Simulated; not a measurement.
**Rb3Cd: single points about a listed cell**

How do energy, forces, pressure and gap of Rb3Cd change under further strains and shifts? Each case is one self-consistent run.

Computed with an electronic-structure code (DFT PBEsol, scalar-relativistic, plane waves, PAW, unless a step's input says otherwise).

1 further run of the same task is left out (it didn't finish).

## Step 1: Starting point

It takes space group I4/mmm (No. 139, tetragonal). The conventional cell has a = 6.304 Å, b = 6.304 Å, c = 12.761 Å, α = 90.00°, β = 90.00°, γ = 90.00°. Rb (site symmetry -4m2) is surrounded by 8 Rb at 4.46 to 4.48 Å and 4 Cd at 4.48 Å. Rb (site symmetry 4/mmm) is surrounded by 4 Cd at 4.46 Å and 8 Rb at 4.48 Å. Around Cd (site symmetry 4/mmm) lie 12 Rb at 4.46 to 4.48 Å.

Coordinates:

```cif
data_structure
_symmetry_space_group_name_H-M 'I4/mmm'
_symmetry_Int_Tables_number 139
_cell_length_a 6.3041
_cell_length_b 6.3041
_cell_length_c 12.7613
_cell_angle_alpha 90.000
_cell_angle_beta 90.000
_cell_angle_gamma 90.000
_cell_volume 507.16
loop_
_atom_site_label
_atom_site_type_symbol
_atom_site_symmetry_multiplicity
_atom_site_Wyckoff_symbol
_atom_site_fract_x
_atom_site_fract_y
_atom_site_fract_z
_atom_site_occupancy
Rb1 Rb 4 d 0.00000 0.50000 0.25000 1
Rb2 Rb 2 b 0.50000 0.50000 0.00000 1
Cd1 Cd 2 a 0.50000 0.50000 0.50000 1
```

The structure comes from the Materials Project (structure only).

## Step 2: A distortion of lower symmetry

Against the listed cell: strain xx, yy, zz, yz, xz, xy = +0.7, +0.7, +9.7, -1.7, -1.7, +2.3 %; atoms moved by 0.10 Å root mean square, at most 0.16 Å.

Contents of input.yaml:

```yaml
crystal:
  lattice:
    - [-3.2088589987, 2.9894916328, 6.9972957555]
    - [2.9894916328, -3.2088589987, 6.9972957555]
    - [3.3565018169, 3.3565018169, -7.105663819]
  atoms:
    - { symbol: Rb, position: [0.7491202209, 0.2394521157, 0.4871946614] }
    - { symbol: Rb, position: [0.2394521157, 0.7491202209, 0.4871946614] }
    - { symbol: Rb, position: [0.51354353, 0.51354353, 0.0349602683] }
    - { symbol: Cd, position: [-0.0021158665, -0.0021158665, -0.009349591] }
basis:
  ecutwfc: 420
kpoints:
  mp_grid: { grid: [6, 6, 8] }
hamiltonian:
  xc: pbesol
scf:
  occupations: { method: gaussian, width: 0.1 }
output:
  forces: true
  stress: true
  eigenvalues: true
```

On the command line:

```
dft run input.yaml --threads 1 --pin off --max-ram 1331MiB --backend cpu --events-out ev --progress --plain --runs-dir out
```

What it wrote (excerpt; [...] marks lines left out):

```text
Warning: RAYON_NUM_THREADS=1 ignored (pool sized by the plan → 1); use --threads N
[...]
Pseudopotentials: kind: paw
Pseudopotential: Rb, paw, valence charge 9, recommended cutoff 420 eV (normal), Rb.paw
Pseudopotential: Cd, paw, valence charge 20, recommended cutoff 420 eV (normal), Cd.paw
Functional definition: PBEsol
[...]
Crystal: 4 atoms, lattice volume = 281.493 Å³
Basis set: ecut = 420 eV, 5519 PW (Γ), exchange–correlation on 120×120×120 points (8 copies of the dense FFT grid, shifted against one another)
Bands: 29, of which v1, the nominal top of the filled ones, is band 24 counted from 1 (23 counted from 0)
Symmetry: 2 space group operations
Space group: Cm (ITA 8), of the structure as read, at distance tolerance 6.6e-5 Å
k-points: 89 of 288 (time reversal used)
[...]
SCF iter   1: F=—  HF=-17834.482176 eV  |F-HF|=—  |Δ(HF+E_count)|=         —  Δρ=1.28e-3  dr2=4.98e-3  ethr=1.77e-3  ⟨swp⟩=6.6  Hψ=11084  notcnv=0
[...]
SCF iter   8: F=-17834.484000 eV  HF=-17834.484000 eV  |F-HF|=8.88e-9  |Δ(HF+E_count)|=   3.09e-8  Δρ=1.49e-6  dr2=2.56e-8  ethr=2.13e-10  ⟨swp⟩=8.5  Hψ=11564  notcnv=0
[...]
SCF converged after 8 iterations
Free energy (F): -17834.484000 eV
[...]
E sigma→0 (E₀):  -17834.475697 eV
Entropy (-TS):   -0.016605 eV (-4.151 meV/atom)
Fermi energy:    2.926976 eV
[...]
--- Forces (eV/Å), atoms counted from 1 ---
  atom   1  Rb     0.07028718    -0.04083499    -0.01553843
  atom   2  Rb    -0.04083499     0.07028718    -0.01553843
  atom   3  Rb    -0.02773083    -0.02773083     0.03556146
  atom   4  Cd    -0.00171400    -0.00171400    -0.00447008
[...]
--- Stress (GPa, compression-positive) ---
       -0.461120      -0.117178       0.079690
       -0.117178      -0.461120       0.079690
        0.079690       0.079690      -0.673544
  P = ⅓ Tr σ = -0.5319 GPa (-5.319 kbar)
--- Band table (eV; the first three rows and the last of 89) ---
[...]
```

Wall time 1.8 min (1 thread of an x86-64 CPU, shared host); peak memory 0.86 GiB.

## Step 3: A distortion of lower symmetry

What differs from the listed cell: strain xx, yy, zz, yz, xz, xy = -3.4, -4.1, -2.8, -1.0, +0.0, +0.0 %; atoms moved by 0.15 Å root mean square, at most 0.21 Å.

Contents of input.yaml:

```yaml
crystal:
  lattice:
    - [-3.0439826226, 2.959214697, 6.1683830056]
    - [3.0439826226, -3.086828057, 6.2314243456]
    - [3.0439826226, 3.086828057, -6.2314243456]
  atoms:
    - { symbol: Rb, position: [0.7315406865, 0.2334024349, 0.4981382516] }
    - { symbol: Rb, position: [0.2684593135, 0.7665975651, 0.5018617484] }
    - { symbol: Rb, position: [0.5, 0.5, 0.0] }
    - { symbol: Cd, position: [0.0, 0.0, 0.0] }
basis:
  ecutwfc: 420
kpoints:
  mp_grid: { grid: [8, 8, 8] }
hamiltonian:
  xc: pbesol
scf:
  occupations: { method: gaussian, width: 0.1 }
output:
  forces: true
  stress: true
  eigenvalues: true
  write_density: true
  write_potential: true
  elf: true
  volumetric_format: npy
```

On the command line:

```
dft run input.yaml --threads 1 --pin off --max-ram 1331MiB --backend cpu --events-out ev --progress --plain --runs-dir out
```

What it wrote:

```text
Warning: RAYON_NUM_THREADS=1 ignored (pool sized by the plan → 1); use --threads N
Engine: dft, x86_64-unknown-linux-gnu
[... 4 set-up lines as earlier in the session ...]
  exchange = pbesol_x
  correlation = pbesol_c
Crystal: 4 atoms, lattice volume = 228.182 Å³
Basis set: ecut = 420 eV, 4447 PW (Γ), exchange–correlation on 108×108×108 points (8 copies of the dense FFT grid, shifted against one another)
Bands: 29, of which v1, the nominal top of the filled ones, is band 24 counted from 1 (23 counted from 0)
Symmetry: 4 space group operations
Space group: C2/m (ITA 12), of the structure as read, at distance tolerance 6.1e-5 Å
k-points: 150 of 512
Non-local potential: Rb, projectors of the file, l = 0: 3, l = 1: 2, l = 2: 2
Non-local potential: Cd, projectors of the file, l = 0: 3, l = 1: 2, l = 2: 2, l = 3: 1
PAW form: soft (Blöchl's): semilocal exchange-correlation on the pseudo side does not see the compensation charge
PAW frozen core: Rb, regenerated for the run's functional, and the local potential with it (the file was generated under x = pbe(κ = 0.804, μ = 0.2195149727645171), c = pbe(β = 0.06672455060314922))
PAW frozen core: Cd, regenerated for the run's functional, and the local potential with it (the file was generated under x = pbe(κ = 0.804, μ = 0.2195149727645171), c = pbe(β = 0.06672455060314922))
PAW one-centre angular grid: Rb, 110 points (default); XC on 64 Gauss nodes
PAW one-centre angular grid: Cd, 590 points (default); XC on 64 Gauss nodes
Initial density: superposition of atomic densities (neutral atoms: chi_scale 0, normalization atom), corrected by the library's trained network
Initial wavefunctions: pseudopotential atomic-orbital guess
Functional: x = pbesol(κ = 0.804, μ = 0.12345679012345678), c = pbesol(β = 0.046)
SCF iter   1: F=—  HF=-17834.618215 eV  |F-HF|=—  |Δ(HF+E_count)|=         —  Δρ=1.53e-3  dr2=5.13e-3  ethr=1.77e-3  ⟨swp⟩=6.7  Hψ=18912  notcnv=0
preconditioner: auto → Kerker (q_TF=auto, 2.097 Å⁻¹)  [metal: Δε(μ)=0.006 eV  Ē_g=11.246 eV  σ=0.100 eV  W_gap=0.04  n_scr=36 (ndim 8)  ℏωp=14.1 eV  f_vac=0.000  D(μ)=2.77/eV (n_scr^D=14)]
SCF iter   2: F=—  HF=-17834.619242 eV  |F-HF|=—  |Δ(HF+E_count)|=   1.03e-3  Δρ=6.96e-4  dr2=2.23e-3  ethr=1.09e-5  ⟨swp⟩=3.0  Hψ=10103  notcnv=0
SCF iter   3: F=—  HF=-17834.619229 eV  |F-HF|=—  |Δ(HF+E_count)|=   1.27e-5  Δρ=3.13e-4  dr2=6.76e-4  ethr=4.75e-6  ⟨swp⟩=1.8  Hψ=4410  notcnv=0
SCF iter   4: F=—  HF=-17834.619209 eV  |F-HF|=—  |Δ(HF+E_count)|=   2.00e-5  Δρ=9.01e-5  dr2=5.64e-5  ethr=1.44e-6  ⟨swp⟩=2.0  Hψ=4596  notcnv=0
SCF iter   5: F=—  HF=-17834.619174 eV  |F-HF|=—  |Δ(HF+E_count)|=   3.49e-5  Δρ=4.53e-5  dr2=1.22e-5  ethr=1.20e-7  ⟨swp⟩=2.1  Hψ=5509  notcnv=0
SCF iter   6: F=—  HF=-17834.619171 eV  |F-HF|=—  |Δ(HF+E_count)|=   3.64e-6  Δρ=2.03e-5  dr2=1.72e-6  ethr=2.61e-8  ⟨swp⟩=2.0  Hψ=7630  notcnv=0
SCF iter   7: F=—  HF=-17834.619170 eV  |F-HF|=—  |Δ(HF+E_count)|=   4.43e-7  Δρ=5.16e-6  dr2=1.56e-7  ethr=3.66e-9  ⟨swp⟩=2.8  Hψ=7651  notcnv=0
SCF iter   8: F=-17834.619170 eV  HF=-17834.619170 eV  |F-HF|=1.53e-8  |Δ(HF+E_count)|=   1.36e-8  Δρ=2.02e-6  dr2=2.91e-8  ethr=2.13e-10  ⟨swp⟩=13.0  Hψ=30100  notcnv=0
SCF 1 converged in 8 iterations: F = -17834.619170 eV  dr2 = 2.91e-8
SCF converged after 8 iterations
Free energy (F): -17834.619170 eV
Harris-Foulkes:  -17834.619170 eV  (|F-HF|=1.53e-8)
Internal energy: -17834.605289 eV  (E = F + TS)
E sigma→0 (E₀):  -17834.612230 eV
Entropy (-TS):   -0.013881 eV (-3.470 meV/atom)
Fermi energy:    4.128895 eV
--- Per-component energies (eV) ---
  E_band       = -892.258408
  E_kinetic    = 1078.678648
  E_local      = -6689.685453  (includes V_loc(G=0)·N_el)
  E_nonlocal   = 560.877414
  E_hartree    = 2717.953135
  E_xc         = -558.927305
  E_vxc        = -624.114880  (∫ρ·V_xc dr)
  E_paw        = -11721.299990  (= ΣΔE_a)
  E_vpaw       = -653.918088  (= ΣTr[D̂ρ^β])
  E_aug_tail   = 0.000008  (compensation charges beyond the density's cutoff)
  E_ewald      = -3222.914718
  E_core_change = 0.712972  (= ΣΔE_core)
  E_smearing   = -0.013881  (= −TS)
  E_closure    = 0.000000  (closes the sum)
  Σ components = -17834.619170   (vs F -17834.619170, Δ=0.00e0)
--- Forces (eV/Å), atoms counted from 1 ---
  atom   1  Rb     0.00000000    -0.00429321     0.05901878
  atom   2  Rb     0.00000000     0.00429321    -0.05901878
  atom   3  Rb     0.00000000     0.00000000     0.00000000
  atom   4  Cd     0.00000000     0.00000000     0.00000000
  max |Σ_I F_I| component: 0.00e0 eV/Å
--- Stress (GPa, compression-positive) ---
        0.340957       0.000000       0.000000
        0.000000      -0.196203       0.061112
        0.000000       0.061112      -0.042967
  P = ⅓ Tr σ = 0.0339 GPa (0.339 kbar)
--- Band table (eV; the first three rows and the last of 150) ---
  k-point 0: bands = ["-98.5848", "-59.6713", "-59.6668", "-59.6632", "-24.6052", "-24.5648", "-24.5499", "-8.8658", "-8.7987", "-8.7731", "-8.7433", "-8.6687", "-8.6323", "-8.5731", "-8.5707", "-8.5526", "-4.5281", "-4.5263", "-4.5232", "-4.5135", "-4.5129", "0.2661", "3.8795", "4.5353", "5.0435", "5.1155", "5.8557", "5.9703", "6.2663"]
  k-point 1: bands = ["-98.5848", "-59.6713", "-59.6668", "-59.6632", "-24.6040", "-24.5644", "-24.5515", "-8.8765", "-8.7764", "-8.7572", "-8.7507", "-8.6787", "-8.6179", "-8.5970", "-8.5769", "-8.5553", "-4.5274", "-4.5262", "-4.5227", "-4.5131", "-4.5127", "0.3788", "3.7546", "4.5364", "4.8245", "4.9095", "5.8818", "6.2510", "6.3724"]
  k-point 2: bands = ["-98.5848", "-59.6713", "-59.6668", "-59.6632", "-24.6013", "-24.5631", "-24.5554", "-8.8959", "-8.7868", "-8.7466", "-8.7064", "-8.6730", "-8.6604", "-8.5952", "-8.5903", "-8.5480", "-4.5272", "-4.5264", "-4.5213", "-4.5136", "-4.5111", "0.6514", "3.4039", "4.5469", "4.6603", "5.0253", "5.4892", "5.9510", "6.1143"]
  k-point 149: bands = ["-98.5848", "-59.6713", "-59.6668", "-59.6632", "-24.5986", "-24.5721", "-24.5493", "-8.8641", "-8.8074", "-8.7725", "-8.6862", "-8.6323", "-8.6305", "-8.6167", "-8.5985", "-8.5756", "-4.5284", "-4.5280", "-4.5248", "-4.5142", "-4.5137", "0.6846", "2.6504", "4.4425", "5.3316", "5.3655", "5.3837", "6.3547", "6.4170"]
```

Wall time 2.2 min (1 thread of an x86-64 CPU, shared host); peak memory 0.95 GiB.

The maps below are laid out on this run's own conventional cell (a, b, c = 13.683, 6.088, 6.046 Å).

Density in a lattice plane of the grid's cell (edges 13.68 and 6.05 Å, at 0.000 of the third edge), which holds Rb and Cd.

Values in e/Å³, 6 rows by 12 columns:
```
 0.56  0.05  0.18  2.10  0.22  0.02  0.02  0.02  0.02  0.02  0.03  0.29
 0.03  0.03  1.16  2.08  0.05  0.03  0.58  0.31  0.02  0.02  0.03  0.05
 0.02  0.02  0.14  0.06  0.02  0.36  0.88  0.36  0.02  0.06  0.14  0.02
 0.03  0.05  0.03  0.02  0.02  0.31  0.58  0.03  0.05  2.08  1.16  0.03
 0.56  0.29  0.03  0.02  0.02  0.02  0.02  0.02  0.22  2.10  0.18  0.05
26.62  0.34  0.03  0.06  0.05  0.02  0.01  0.02  0.05  0.06  0.03  0.34
```
Columns run along the first of these edges and rows up along the second, over one cell in 12 and 6 even steps from the bottom left corner. Atoms in the plane (fractional): Rb at (0.77, 0.26), Rb at (0.23, 0.74), Rb at (0.50, 0.50), Cd at (0.00, 0.00).

ELF in the same plane.

Ten even steps from '0' (0.00) to '9' (0.93):
```
423118995011100011123324
331185194000132014433332
320498960017998113200123
210034101078087010143001
332100231189971006989402
323333441023100049158113
442332111000111059981132
952310120012221002101325
```
Columns run along the first of these edges and rows up along the second, over one cell in 24 and 8 even steps from the bottom left corner. Atoms in the plane (fractional): Rb at (0.77, 0.26), Rb at (0.23, 0.74), Rb at (0.50, 0.50), Cd at (0.00, 0.00).

Both are smooth fields of the valence electrons: close to the nuclei they are not physical.

## Step 4: Results

| step | case | energy (meV/atom) | pressure (GPa) | largest force (eV/Å) | gap on the mesh (eV) |
| --- | --- | --- | --- | --- | --- |
| 2 | a distortion of lower symmetry | +0.0 | -0.5 | 0.08 | 0.00 |
| 3 | a distortion of lower symmetry | -34.1* | 0.0 | 0.06 | 0.00 |

Energies are counted from step 2, with the smearing taken to zero; a star marks another k mesh, which can shift energies by itself, so starred rows don't rank against the others. A gap of 0.00 means none on the mesh at this level.

**Reading.** Among the distorted cells of the listed formula and level the largest force, 0.08 eV/Å, comes in step 2, shared by 2 atoms. The distorted cells of the listed formula and level show no gap on the mesh.
